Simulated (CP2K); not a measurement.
Ti2Rh under changes of volume

One of the cells (15.239 Å³/atom); the others are scaled copies at fixed shape and fractional positions:

```xyz
3
Lattice="5.3615 0.0000 0.0000 3.6242 3.9511 0.0000 -4.4928 -1.9755 2.1581" Properties=species:S:1:pos:R:3 pbc="T T T"
Rh    0.0000    0.0000    0.0000
Ti    3.0409    1.3371    0.0000
Ti    5.9447    2.6139    0.0000
```

The cell comes from a database or a generator and needn't be the stable form of this composition.

* Program: CP2K 2026.2
* Functional: PBEsol
* Potentials or basis: POTENTIAL_UZH Rh GTH-PBE-q17, Ti GTH-PBE-q12; TZVP-MOLOPT-PBE-GTH basis
* Density cutoff: 6123 eV
* k mesh: 12 × 12 × 12
* Occupations: fermi-dirac, width 0.05 eV
* Spin: no spin polarisation

```csv
volume (Å³/atom),energy over the lowest point (meV/atom),pressure (GPa),largest force (eV/Å)
14.324,15.18,8.3,0.264
14.629,3.63,3.9,0.173
14.934,0.00,0.0,0.092
15.239,3.49,-3.5,0.018
15.543,13.36,-6.7,0.048
15.848,?,?,?
16.153,49.73,-12.1,0.161
```

Q: What does the run at 15.848 Å³/atom give?

A: Energy over the lowest point 28.97 meV/atom; pressure -9.6 GPa; largest force 0.108 eV/Å.

Worked out: A Birch-Murnaghan fit of order 3 (a polynomial in V^(-2/3)) to the other rows has its minimum at 14.93 Å³/atom with B0 = V·E''(V) = 183 GPa and B' = 4.3 at fixed shape and positions, which overstates the stiffness. It gives 28.96 meV/atom at 15.848 Å³/atom, against the run's 28.97, and -dE/dV = -9.6 GPa, against -9.6.

Energies are extrapolated to zero smearing.

Caveats: the potentials were made for another functional, which shifts forces and pressure; the basis of atomic orbitals isn't converged, which shifts pressures, moduli and gaps.

Run times: 7 timed runs behind this (PBEsol single point; inputs of 3 atoms) took 5.4 to 6.9 min of wall time each (median 5.8 min), on one thread of Arm Neoverse V1. Launch command: `OMP_NUM_THREADS=1 cp2k.psmp -i ti2rh_eos.inp -o ti2rh_eos.out`. The hosts were shared, so the times are rough.
